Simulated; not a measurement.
# Hf5F3: one candidate of a structure search, part 2 of 3

Aim: relax a trial structure of Hf5F3 and see where it ends.

DFT PBE, scalar-relativistic, plane waves, PAW. The steps go on from the part before.

### Step 3. Rough relaxation on the coarse mesh

The input, input.yaml:

```yaml
crystal:
  lattice:
    - [-3.17898327, 3.17898327, 3.17898327]
    - [3.17898327, -3.17898327, 3.17898327]
    - [3.17898327, 3.17898327, -3.17898327]
  atoms:
    - { symbol: Hf, position: [0.0, 0.0, 0.0] }
    - { symbol: Hf, position: [0.0, 0.0, 0.5] }
    - { symbol: Hf, position: [0.0, 0.5, 0.0] }
    - { symbol: Hf, position: [0.5, 0.0, 0.0] }
    - { symbol: Hf, position: [0.5, 0.5, 0.5] }
    - { symbol: F, position: [0.0, 0.5, 0.5] }
    - { symbol: F, position: [0.5, 0.5, 0.0] }
    - { symbol: F, position: [0.5, 0.0, 0.5] }
basis:
  ecutwfc: 420
kpoints:
  mp_grid: { grid: [4, 4, 4] }
hamiltonian:
  xc: pbe
scf:
  occupations: { method: gaussian, width: 0.1 }
  lower_state_search: "off"
output:
  forces: true
  stress: true
  eigenvalues: true
relax:
  adjacent_minimum: "off"
  f_tol: 0.04
  max_steps: 70
  cell: { stress_tol: 0.4 }
```

The run is started by

```
$ dft run input.yaml --threads 1 --pin off --max-ram 2048MiB --backend cpu --events-out ev --progress --plain --runs-dir out
```

The log of the run:

```text
Warning: RAYON_NUM_THREADS=1 ignored (pool sized by the plan → 1); use --threads N
Engine: dft, x86_64-unknown-linux-gnu
Pseudopotentials: kind: paw
Pseudopotential: Hf, paw, valence charge 26, recommended cutoff 420 eV (normal), Hf.paw
Pseudopotential: F, paw, valence charge 7, recommended cutoff 420 eV (normal), F.paw
Functional definition: PBE
  parameter kappa = 0.804
  parameter beta = 0.06672455060314922
  exchange = pbe_x(kappa = kappa, mu = beta*pi^2/3)
  correlation = pbe_c(beta = beta)
Crystal: 8 atoms, lattice volume = 128.506 Å³
Basis set: ecut = 420 eV, 2491 PW (Γ), exchange–correlation on 80×80×80 points (8 copies of the dense FFT grid, shifted against one another)
Bands: 91, of which v1, the nominal top of the filled ones, is band 76 counted from 1 (75 counted from 0)
Symmetry: 48 space group operations
Space group: Im-3m (ITA 229), of the structure as read, at distance tolerance 5.0e-5 Å
k-points: 8 of 64
Non-local potential: Hf, projectors of the file, l = 0: 3, l = 1: 2, l = 2: 2, l = 3: 3
Non-local potential: F, projectors of the file, l = 0: 2, l = 1: 2, l = 2: 1
PAW form: soft (Blöchl's): semilocal exchange-correlation on the pseudo side does not see the compensation charge
PAW one-centre angular grid: Hf, 590 points (default); XC on 64 Gauss nodes
PAW one-centre angular grid: F, 110 points (default); XC on 64 Gauss nodes
Initial density: superposition of atomic densities (neutral atoms: chi_scale 0, normalization atom), corrected by the library's trained network
Initial wavefunctions: pseudopotential atomic-orbital guess
Functional: x = pbe(κ = 0.804, μ = 0.2195149727645171), c = pbe(β = 0.06672455060314922)
SCF iter   1: F=—  HF=-81025.746016 eV  |F-HF|=—  |Δ(HF+E_count)|=         —  Δρ=1.06e-2  dr2=2.04e-1  ethr=1.77e-3  ⟨swp⟩=5.0  Hψ=2195  notcnv=0  defer=1
preconditioner: auto → Resta (q_TF=auto, 2.803 Å⁻¹)  ε∞=6.3  [insulator: Δε(μ)=0.106 eV  Ē_g=16.859 eV  σ=0.100 eV  W_gap=0.55  n_scr=54 (ndim 8)  ℏωp=38.9 eV  f_vac=0.000  D(μ)=3.87/eV (n_scr^D=18)  ε∞_Penn≈6.3]
SCF iter   2: F=—  HF=-81025.710588 eV  |F-HF|=—  |Δ(HF+E_count)|=   3.54e-2  Δρ=5.92e-3  dr2=5.62e-2  ethr=1.35e-4  ⟨swp⟩=1.0  Hψ=840  notcnv=0  defer=2
SCF iter   3: F=—  HF=-81025.703611 eV  |F-HF|=—  |Δ(HF+E_count)|=   6.98e-3  Δρ=1.30e-3  dr2=2.56e-3  ethr=3.72e-5  ⟨swp⟩=2.0  Hψ=856  notcnv=0  defer=2
SCF iter   4: F=—  HF=-81025.704212 eV  |F-HF|=—  |Δ(HF+E_count)|=   6.01e-4  Δρ=6.78e-4  dr2=6.60e-4  ethr=1.70e-6  ⟨swp⟩=2.9  Hψ=1293  notcnv=0  defer=2
SCF iter   5: F=—  HF=-81025.703307 eV  |F-HF|=—  |Δ(HF+E_count)|=   9.05e-4  Δρ=2.51e-4  dr2=7.24e-5  ethr=4.37e-7  ⟨swp⟩=2.9  Hψ=1300  notcnv=0  defer=2
SCF iter   6: F=—  HF=-81025.703305 eV  |F-HF|=—  |Δ(HF+E_count)|=   1.92e-6  Δρ=6.96e-5  dr2=5.16e-6  ethr=4.80e-8  ⟨swp⟩=2.2  Hψ=1278  notcnv=0  defer=2
SCF iter   7: F=—  HF=-81025.703306 eV  |F-HF|=—  |Δ(HF+E_count)|=   1.32e-6  Δρ=3.21e-5  dr2=1.05e-6  ethr=3.42e-9  ⟨swp⟩=2.9  Hψ=1418  notcnv=0  defer=2
SCF iter   8: F=—  HF=-81025.703304 eV  |F-HF|=—  |Δ(HF+E_count)|=   2.25e-6  Δρ=1.07e-5  dr2=7.81e-8  ethr=6.62e-11  ⟨swp⟩=9.5  Hψ=4442  notcnv=0
SCF iter   9: F=-81025.703304 eV  HF=-81025.703304 eV  |F-HF|=2.08e-9  |Δ(HF+E_count)|=   8.15e-8  Δρ=2.12e-6  dr2=4.83e-9  ethr=5.17e-11  ⟨swp⟩=4.6  Hψ=2644  notcnv=0
SCF 1 converged in 9 iterations: F = -81025.703304 eV  dr2 = 4.83e-9
relax step   1: F+E_penalty+E_count = -81025.70330407 eV  Δ(F+E_penalty+E_count) = +0.000e0 eV  max|allowed force component| = 8.461e-29 eV/Å  Δτ_max = 0.0000 Å  P = +13.134 GPa  Ω = 128.506 Å³  (9 SCF iters, dr2 threshold 1.00e-7 eV, accepted)
Crystal: 8 atoms, lattice volume = 148.232 Å³
Basis set: ecut = 420 eV, 2899 PW (Γ), exchange–correlation on 80×80×80 points (8 copies of the dense FFT grid, shifted against one another)
Initial density: handed on by an earlier stage of this run
Initial wavefunctions: those handed on with the density
SCF iter   1: F=—  HF=-81028.151859 eV  |F-HF|=—  |Δ(HF+E_count)|=         —  Δρ=5.16e-2  dr2=8.82e0  ethr=3.10e-3  ⟨swp⟩=8.1  Hψ=3018  notcnv=0
preconditioner: auto → Kerker (q_TF=auto, 2.737 Å⁻¹)  [metal: Δε(μ)=0.037 eV  Ē_g=16.631 eV  σ=0.100 eV  W_gap=0.20  n_scr=54 (ndim 8)  ℏωp=36.2 eV  f_vac=0.000  D(μ)=9.56/eV (n_scr^D=86)]
SCF iter   2: F=—  HF=-81026.723750 eV  |F-HF|=—  |Δ(HF+E_count)|=    1.43e0  Δρ=2.16e-2  dr2=1.69e0  ethr=3.10e-3  ⟨swp⟩=2.0  Hψ=1344  notcnv=0  defer=51
SCF iter   3: F=—  HF=-81026.389345 eV  |F-HF|=—  |Δ(HF+E_count)|=   3.34e-1  Δρ=1.07e-2  dr2=6.08e-1  ethr=1.12e-3  ⟨swp⟩=2.0  Hψ=891  notcnv=0  defer=60
SCF iter   4: F=—  HF=-81026.238685 eV  |F-HF|=—  |Δ(HF+E_count)|=   1.51e-1  Δρ=5.17e-3  dr2=6.68e-2  ethr=4.02e-4  ⟨swp⟩=2.0  Hψ=928  notcnv=0  defer=60
SCF iter   5: F=—  HF=-81026.226545 eV  |F-HF|=—  |Δ(HF+E_count)|=   1.21e-2  Δρ=2.82e-3  dr2=1.80e-2  ethr=4.42e-5  ⟨swp⟩=2.2  Hψ=1308  notcnv=0  defer=54
SCF iter   6: F=—  HF=-81026.220665 eV  |F-HF|=—  |Δ(HF+E_count)|=   5.88e-3  Δρ=1.08e-3  dr2=1.90e-3  ethr=1.19e-5  ⟨swp⟩=2.0  Hψ=1242  notcnv=0  defer=54
SCF iter   7: F=—  HF=-81026.221596 eV  |F-HF|=—  |Δ(HF+E_count)|=   9.32e-4  Δρ=6.08e-4  dr2=5.15e-4  ethr=1.26e-6  ⟨swp⟩=2.0  Hψ=1276  notcnv=0  defer=54
SCF iter   8: F=—  HF=-81026.221309 eV  |F-HF|=—  |Δ(HF+E_count)|=   2.87e-4  Δρ=2.62e-4  dr2=1.55e-4  ethr=3.41e-7  ⟨swp⟩=2.0  Hψ=1276  notcnv=0  defer=54
SCF iter   9: F=—  HF=-81026.221353 eV  |F-HF|=—  |Δ(HF+E_count)|=   4.38e-5  Δρ=8.57e-5  dr2=1.72e-5  ethr=1.03e-7  ⟨swp⟩=2.0  Hψ=1092  notcnv=0  defer=54
SCF iter  10: F=—  HF=-81026.221354 eV  |F-HF|=—  |Δ(HF+E_count)|=   1.28e-6  Δρ=2.83e-5  dr2=1.18e-6  ethr=1.14e-8  ⟨swp⟩=2.0  Hψ=1276  notcnv=0  defer=54
SCF iter  11: F=-81026.221355 eV  HF=-81026.221355 eV  |F-HF|=3.50e-8  |Δ(HF+E_count)|=   3.29e-7  Δρ=8.54e-6  dr2=1.10e-7  ethr=5.30e-10  ⟨swp⟩=10.6  Hψ=3491  notcnv=0
SCF 2 converged in 11 iterations: F = -81026.221355 eV  dr2 = 1.10e-7
relax step   2: F+E_penalty+E_count = -81026.22135485 eV  Δ(F+E_penalty+E_count) = -5.181e-1 eV  max|allowed force component| = 1.128e-28 eV/Å  Δτ_max = 0.0000 Å  P = -2.753 GPa  Ω = 148.232 Å³  energy of the carried Pulay correction = -3.949e-2 eV  (11 SCF iters, dr2 threshold 8.00e-7 eV, accepted)
Crystal: 8 atoms, lattice volume = 144.392 Å³
Basis set: ecut = 420 eV, 2779 PW (Γ), exchange–correlation on 80×80×80 points (8 copies of the dense FFT grid, shifted against one another)
iter 1 solved again at ethr=2.03e-4 eV; its pass at ethr=3.10e-3 eV (dr2=3.07e-1 eV) is discarded
SCF iter   1: F=—  HF=-81026.324158 eV  |F-HF|=—  |Δ(HF+E_count)|=         —  Δρ=1.01e-2  dr2=3.02e-1  ethr=2.03e-4  ⟨swp⟩=1.0  Hψ=3188  notcnv=0
preconditioner: auto → Resta (q_TF=auto, 2.749 Å⁻¹)  ε∞=5.8  [insulator: Δε(μ)=0.133 eV  Ē_g=16.688 eV  σ=0.100 eV  W_gap=0.60  n_scr=54 (ndim 8)  ℏωp=36.7 eV  f_vac=0.000  D(μ)=5.12/eV (n_scr^D=42)  ε∞_Penn≈5.8]
SCF iter   2: F=—  HF=-81026.281564 eV  |F-HF|=—  |Δ(HF+E_count)|=   4.26e-2  Δρ=4.21e-3  dr2=6.68e-2  ethr=2.00e-4  ⟨swp⟩=1.9  Hψ=781  notcnv=0
SCF iter   3: F=—  HF=-81026.267446 eV  |F-HF|=—  |Δ(HF+E_count)|=   1.41e-2  Δρ=1.18e-3  dr2=4.27e-3  ethr=4.42e-5  ⟨swp⟩=2.0  Hψ=922  notcnv=0
SCF iter   4: F=—  HF=-81026.266234 eV  |F-HF|=—  |Δ(HF+E_count)|=   1.21e-3  Δρ=7.91e-4  dr2=1.47e-3  ethr=2.83e-6  ⟨swp⟩=2.0  Hψ=1411  notcnv=0
SCF iter   5: F=—  HF=-81026.265179 eV  |F-HF|=—  |Δ(HF+E_count)|=   1.06e-3  Δρ=2.48e-4  dr2=5.04e-5  ethr=9.73e-7  ⟨swp⟩=2.0  Hψ=1265  notcnv=0
SCF iter   6: F=—  HF=-81026.265240 eV  |F-HF|=—  |Δ(HF+E_count)|=   6.10e-5  Δρ=7.96e-5  dr2=5.66e-6  ethr=3.34e-8  ⟨swp⟩=2.0  Hψ=1277  notcnv=0
SCF iter   7: F=—  HF=-81026.265243 eV  |F-HF|=—  |Δ(HF+E_count)|=   3.06e-6  Δρ=3.30e-5  dr2=1.38e-6  ethr=5.30e-10  ⟨swp⟩=9.1  Hψ=3904  notcnv=0
SCF iter   8: F=-81026.265240 eV  HF=-81026.265240 eV  |F-HF|=1.24e-7  |Δ(HF+E_count)|=   3.05e-6  Δρ=1.07e-5  dr2=8.68e-8  ethr=5.30e-10  ⟨swp⟩=5.8  Hψ=2993  notcnv=0
SCF 3 converged in 8 iterations: F = -81026.265240 eV  dr2 = 8.68e-8
relax step   3: F+E_penalty+E_count = -81026.26523991 eV  Δ(F+E_penalty+E_count) = -4.389e-2 eV  max|allowed force component| = 5.246e-29 eV/Å  Δτ_max = 0.0000 Å  P = -0.261 GPa  Ω = 144.392 Å³  energy of the carried Pulay correction = -3.225e-2 eV  (8 SCF iters, dr2 threshold 8.00e-7 eV, accepted)
[... 11 lines left out ...]
relax step   4: F+E_penalty+E_count = -81026.32904165 eV  Δ(F+E_penalty+E_count) = -6.380e-2 eV  max|allowed force component| = 4.357e-29 eV/Å  Δτ_max = 0.0000 Å  P = +0.460 GPa  Ω = 144.392 Å³  stress off target by 4.60e-1 GPa  SCF on the basis re-selected at this cell (its energy is not comparable with the rows above)  (7 SCF iters)
[... 11 lines left out ...]
relax step   5: F+E_penalty+E_count = -81026.32874650 eV  Δ(F+E_penalty+E_count) = +2.952e-4 eV  max|allowed force component| = 3.522e-29 eV/Å  Δτ_max = 0.0000 Å  P = +0.032 GPa  Ω = 145.082 Å³  energy of the carried Pulay correction = -1.351e-3 eV  (6 SCF iters, dr2 threshold 5.29e-7 eV, accepted)
iter 1 solved again at ethr=1.60e-8 eV; its pass at ethr=3.10e-3 eV (dr2=2.42e-5 eV) is discarded
SCF iter   1: F=—  HF=-81026.330336 eV  |F-HF|=—  |Δ(HF+E_count)|=         —  Δρ=5.50e-5  dr2=6.92e-7  ethr=1.60e-8  ⟨swp⟩=4.2  Hψ=4639  notcnv=0
preconditioner: auto → Resta (q_TF=auto, 2.747 Å⁻¹)  ε∞=5.8  [insulator: Δε(μ)=0.124 eV  Ē_g=16.674 eV  σ=0.100 eV  W_gap=0.55  n_scr=54 (ndim 8)  ℏωp=36.6 eV  f_vac=0.000  D(μ)=4.68/eV (n_scr^D=42)  ε∞_Penn≈5.8]
SCF iter   2: F=—  HF=-81026.330408 eV  |F-HF|=—  |Δ(HF+E_count)|=   7.19e-5  Δρ=2.66e-5  dr2=1.89e-7  ethr=4.58e-10  ⟨swp⟩=2.2  Hψ=1302  notcnv=0
SCF iter   3: F=—  HF=-81026.330409 eV  |F-HF|=—  |Δ(HF+E_count)|=   9.39e-7  Δρ=5.90e-6  dr2=1.73e-8  ethr=1.25e-10  ⟨swp⟩=2.0  Hψ=1191  notcnv=0
SCF iter   4: F=—  HF=-81026.330409 eV  |F-HF|=—  |Δ(HF+E_count)|=   2.57e-8  Δρ=1.77e-6  dr2=2.88e-9  ethr=1.15e-11  ⟨swp⟩=2.2  Hψ=1346  notcnv=0
iter 5 did not close the SCF: its close was put off for the readings that it lacked (scf_convergence_deferred on its scf_iter line)
SCF iter   5: F=-81026.330409 eV  HF=-81026.330409 eV  |F-HF|=2.04e-10  |Δ(HF+E_count)|=  5.24e-10  Δρ=6.75e-7  dr2=5.98e-10  ethr=1.91e-12  ⟨swp⟩=2.1  Hψ=1337  notcnv=0
SCF iter   6: F=-81026.330409 eV  HF=-81026.330409 eV  |F-HF|=1.75e-10  |Δ(HF+E_count)|=  4.37e-10  Δρ=1.42e-7  dr2=4.96e-11  ethr=1.00e-12  ⟨swp⟩=3.2  Hψ=3014  notcnv=0
SCF 6 converged in 6 iterations: F = -81026.330409 eV  dr2 = 4.96e-11
relax step   6: F+E_penalty+E_count = -81026.33040929 eV  Δ(F+E_penalty+E_count) = -1.663e-3 eV  max|allowed force component| = 3.556e-29 eV/Å  Δτ_max = 0.0000 Å  P = +0.033 GPa  Ω = 145.082 Å³  stress off target by 3.35e-2 GPa  SCF on the basis re-selected at this cell (its energy is not comparable with the rows above)  (6 SCF iters)
basis re-selected at this cell: Δ(F+E_penalty+E_count) = -1.663e-3 eV, ΔP = +0.001 GPa vs the last step (what re-selecting the basis moved, of the pressure what is left beyond the Pulay correction that the steps carried, after the strain that the cell walked since its last selection, with what the two solves' SCF thresholds leave and, on support functions, any second-order correction that the steps lacked; it is no measure of the basis error at this ecutwfc). This SCF's stress stands 3.35e-2 GPa from its target on what of the cell is left free (relax.cell.stress_tol is 4.00e-1 GPa) and its largest allowed force component is 3.56e-29 eV/Å (relax.f_tol is 4.00e-2 eV/Å): within both
SCF converged after 6 iterations
Free energy (F): -81026.330409 eV
Harris-Foulkes:  -81026.330409 eV  (|F-HF|=1.75e-10)
Internal energy: -81026.307035 eV  (E = F + TS)
E sigma→0 (E₀):  -81026.318722 eV
Entropy (-TS):   -0.023374 eV (-2.922 meV/atom)
Fermi energy:    16.669127 eV
--- Per-component energies (eV) ---
  E_band       = -194.778921
  E_kinetic    = 2739.691488
  E_local      = -28902.986502  (includes V_loc(G=0)·N_el)
  E_nonlocal   = -6004.028481
  E_hartree    = 13345.942261
  E_xc         = -1738.493387
  E_vxc        = -1635.753479  (∫ρ·V_xc dr)
  E_paw        = -35236.449970  (= ΣΔE_a)
  E_vpaw       = 6916.406547  (= ΣTr[D̂ρ^β])
  E_aug_tail   = 0.005993  (compensation charges beyond the density's cutoff)
  E_ewald      = -25229.988437
  E_smearing   = -0.023374  (= −TS)
  E_closure    = 0.000000  (closes the sum)
  Σ components = -81026.330409   (vs F -81026.330409, Δ=0.00e0)
--- Forces (eV/Å), atoms counted from 1 ---
  atom   1  Hf    -0.00000000     0.00000000     0.00000000
  atom   2  Hf     0.00000000    -0.00000000    -0.00000000
  atom   3  Hf     0.00000000    -0.00000000     0.00000000
  atom   4  Hf     0.00000000    -0.00000000     0.00000000
  atom   5  Hf     0.00000000     0.00000000     0.00000000
  atom   6  F      0.00000000    -0.00000000    -0.00000000
  atom   7  F      0.00000000    -0.00000000    -0.00000000
  atom   8  F      0.00000000    -0.00000000     0.00000000
  max |Σ_I F_I| component: 1.46e-28 eV/Å
--- Stress (GPa, compression-positive) ---
        0.033453       0.000000      -0.000000
        0.000000       0.033453      -0.000000
        0.000000      -0.000000       0.033453
  P = ⅓ Tr σ = 0.0335 GPa (0.335 kbar)
--- Band table (eV; the first three rows and the last of 8) ---
  k-point 0: bands = ["-46.0634", "-46.0381", "-46.0381", "-46.0381", "-44.5233", "-14.9255", "-14.9255", "-14.9255", "-14.8822", "-14.8822", "-14.8822", "-14.6239", "-14.6239", "-14.6239", "-14.5945", "-14.5945", "-14.3930", "-13.0883", "-13.0883", "-13.0883", "-7.8066", "-7.6943", "-7.6943", "3.9186", "3.9186", "3.9186", "3.9255", "3.9255", "3.9255", "3.9366", "3.9455", "3.9770", "3.9770", "3.9770", "3.9830", "3.9830", "3.9830", "3.9868", "3.9868", "3.9868", "4.0000", "4.0000", "4.0000", "4.0046", "4.0046", "4.0113", "4.0113", "4.0113", "4.0176", "4.0266", "4.0266", "5.4748", "5.4784", "5.4784", "5.4784", "5.4825", "5.4825", "5.4825", "10.0628", "10.0628", "10.0628", "10.5292", "10.5292", "10.5292", "10.9561", "10.9786", "10.9786", "10.9786", "13.8313", "13.8313", "13.8313", "14.2110", "14.2110", "14.8565", "15.7980", "15.7980", "17.1088", "17.1088", "17.1088", "18.6859", "18.6859", "18.6859", "20.0529", "20.0529", "20.0529", "20.0989", "20.0989", "20.0989", "21.5115", "21.5115", "21.5115"]
  k-point 1: bands = ["-46.0593", "-46.0415", "-46.0382", "-46.0382", "-44.5243", "-14.9132", "-14.8752", "-14.8562", "-14.8494", "-14.8445", "-14.8397", "-14.6653", "-14.6363", "-14.6287", "-14.6160", "-14.6038", "-14.4273", "-13.2082", "-13.1418", "-13.0889", "-7.7759", "-7.6949", "-7.6856", "3.9195", "3.9205", "3.9218", "3.9257", "3.9261", "3.9288", "3.9345", "3.9429", "3.9779", "3.9781", "3.9812", "3.9831", "3.9831", "3.9869", "3.9879", "3.9883", "3.9913", "3.9976", "3.9996", "4.0010", "4.0017", "4.0023", "4.0077", "4.0079", "4.0129", "4.0143", "4.0199", "4.0239", "5.4697", "5.4762", "5.4771", "5.4777", "5.4801", "5.4814", "5.4823", "9.8864", "9.8970", "10.0709", "10.1319", "10.3949", "10.3979", "10.6533", "10.7576", "10.9264", "12.0569", "14.1362", "14.2769", "14.5399", "14.5897", "14.8249", "15.4280", "16.1397", "16.3226", "17.1393", "17.2391", "17.6103", "18.2832", "18.4844", "18.6871", "18.8167", "18.8531", "18.9494", "19.3655", "19.4754", "19.8989", "20.0909", "20.1022", "20.6705"]
  k-point 2: bands = ["-46.0508", "-46.0493", "-46.0382", "-46.0382", "-44.5252", "-14.9100", "-14.8617", "-14.7806", "-14.7651", "-14.7628", "-14.7405", "-14.7348", "-14.7240", "-14.6760", "-14.6069", "-14.5677", "-14.4866", "-13.3437", "-13.1971", "-13.0896", "-7.7339", "-7.7068", "-7.6769", "3.9204", "3.9224", "3.9258", "3.9267", "3.9281", "3.9292", "3.9355", "3.9369", "3.9800", "3.9800", "3.9814", "3.9817", "3.9909", "3.9909", "3.9913", "3.9919", "3.9944", "3.9946", "3.9950", "4.0007", "4.0022", "4.0033", "4.0041", "4.0053", "4.0074", "4.0076", "4.0176", "4.0186", "5.4643", "5.4738", "5.4757", "5.4769", "5.4781", "5.4808", "5.4822", "9.6177", "9.7275", "10.0227", "10.2192", "10.2806", "10.3710", "10.4286", "10.4387", "10.8766", "13.1908", "14.2873", "14.8472", "14.9887", "16.2013", "16.2045", "16.2263", "16.3352", "16.4465", "16.5110", "17.2242", "17.3692", "17.3836", "17.3946", "18.0819", "18.2162", "18.3889", "18.6416", "18.8921", "19.0881", "19.4251", "19.4633", "19.5143", "20.6485"]
  k-point 7: bands = ["-46.0493", "-46.0493", "-46.0493", "-46.0272", "-44.5272", "-14.9293", "-14.9293", "-14.8152", "-14.8152", "-14.8152", "-14.7321", "-14.6167", "-14.6167", "-14.6167", "-14.4628", "-14.4628", "-14.4628", "-13.3499", "-13.3499", "-13.3499", "-7.7037", "-7.7037", "-7.6402", "3.9164", "3.9181", "3.9291", "3.9291", "3.9291", "3.9361", "3.9361", "3.9361", "3.9696", "3.9696", "3.9832", "3.9832", "3.9844", "3.9887", "3.9887", "3.9887", "3.9945", "3.9945", "3.9945", "3.9998", "3.9998", "3.9998", "4.0124", "4.0124", "4.0124", "4.0244", "4.0244", "4.0244", "5.4571", "5.4724", "5.4724", "5.4724", "5.4762", "5.4762", "5.4762", "9.2651", "9.2651", "9.2651", "10.1191", "10.1191", "10.1191", "10.7838", "10.7838", "10.7838", "14.9609", "15.2226", "15.2226", "15.2226", "15.7951", "15.7951", "15.7951", "16.7869", "16.7869", "17.5691", "17.5691", "17.5691", "17.7202", "17.7202", "17.7202", "18.8938", "18.8938", "18.8938", "19.2067", "19.2067", "19.2067", "20.1176", "20.4454", "20.4454"]
--- Relaxed structure (4 steps of the walk, 4 accepted, 2 SCFs on fresh bases) ---
  F+E_penalty+E_count = -81026.33040929 eV   max|allowed force component| = 3.556e-29 eV/Å   (the final SCF, on the basis selected at the relaxed cell)
  cell:  # Å, volume = 145.0822 Å³
    - [-3.3101783700395995, 3.3101783700395995, 3.3101783700395995]
    - [3.3101783700395995, -3.3101783700395995, 3.3101783700395995]
    - [3.3101783700395995, 3.3101783700395995, -3.3101783700395995]
  atoms:
    - { symbol: Hf, position: [1.5019586185052223e-34, 1.2697230001818841e-33, 1.0665168341488529e-33] }
    - { symbol: Hf, position: [0.0, 0.0, 0.5] }
    - { symbol: Hf, position: [0.0, 0.5, 0.0] }
    - { symbol: Hf, position: [0.5, 0.0, 0.0] }
    - { symbol: Hf, position: [0.5, 0.5, 0.5] }
    - { symbol: F, position: [7.90332160310466e-34, 0.5, 0.5] }
    - { symbol: F, position: [0.5, 0.5, -8.0744431566692e-34] }
    - { symbol: F, position: [0.5, -2.4951643333135617e-34, 0.5] }
```

Wall time 32 s (1 thread of Intel Xeon Platinum 8488C (Sapphire Rapids), shared host); peak memory 0.5 GiB.

The steps of the relaxation:

| step | E - E(step 1) (eV/cell) | largest force component (eV/Å) | pressure (GPa) | volume (Å³) |
| --- | --- | --- | --- | --- |
| 1 | 0.0000 | 0.0000 | 13.13 | 128.51 |
| 2 | -0.5181 | 0.0000 | -2.75 | 148.23 |
| 3 | -0.5619 | 0.0000 | -0.26 | 144.39 |
| 4 | -0.6257 | 0.0000 | 0.46 | 144.39 |
| 5 | -0.6254 | 0.0000 | 0.03 | 145.08 |
| 6 | -0.6271 | 0.0000 | 0.03 | 145.08 |

Step 1 is the start. Steps 4, 6 each repeat the geometry before them on a plane-wave basis chosen anew, so the energy can jump there without any move.

Lengths and angles in the start's conventional setting:

|  | before | after | change |
| --- | --- | --- | --- |
| a (Å) | 6.358 | 6.620 | +4.1 % |
| b (Å) | 6.358 | 6.620 | +4.1 % |
| c (Å) | 6.358 | 6.620 | +4.1 % |
| volume (Å³/atom) | 16.06 | 18.14 | +12.9 % |
| shortest distance (Å) | 2.753 | 2.867 | +4.1 % |
| space group (0.01 Å) | Im-3m | Im-3m | same |

Forces and stress were held to the start's 48 operations: a distortion of lower symmetry was not tested.

(Continued in part 3 of 3.)
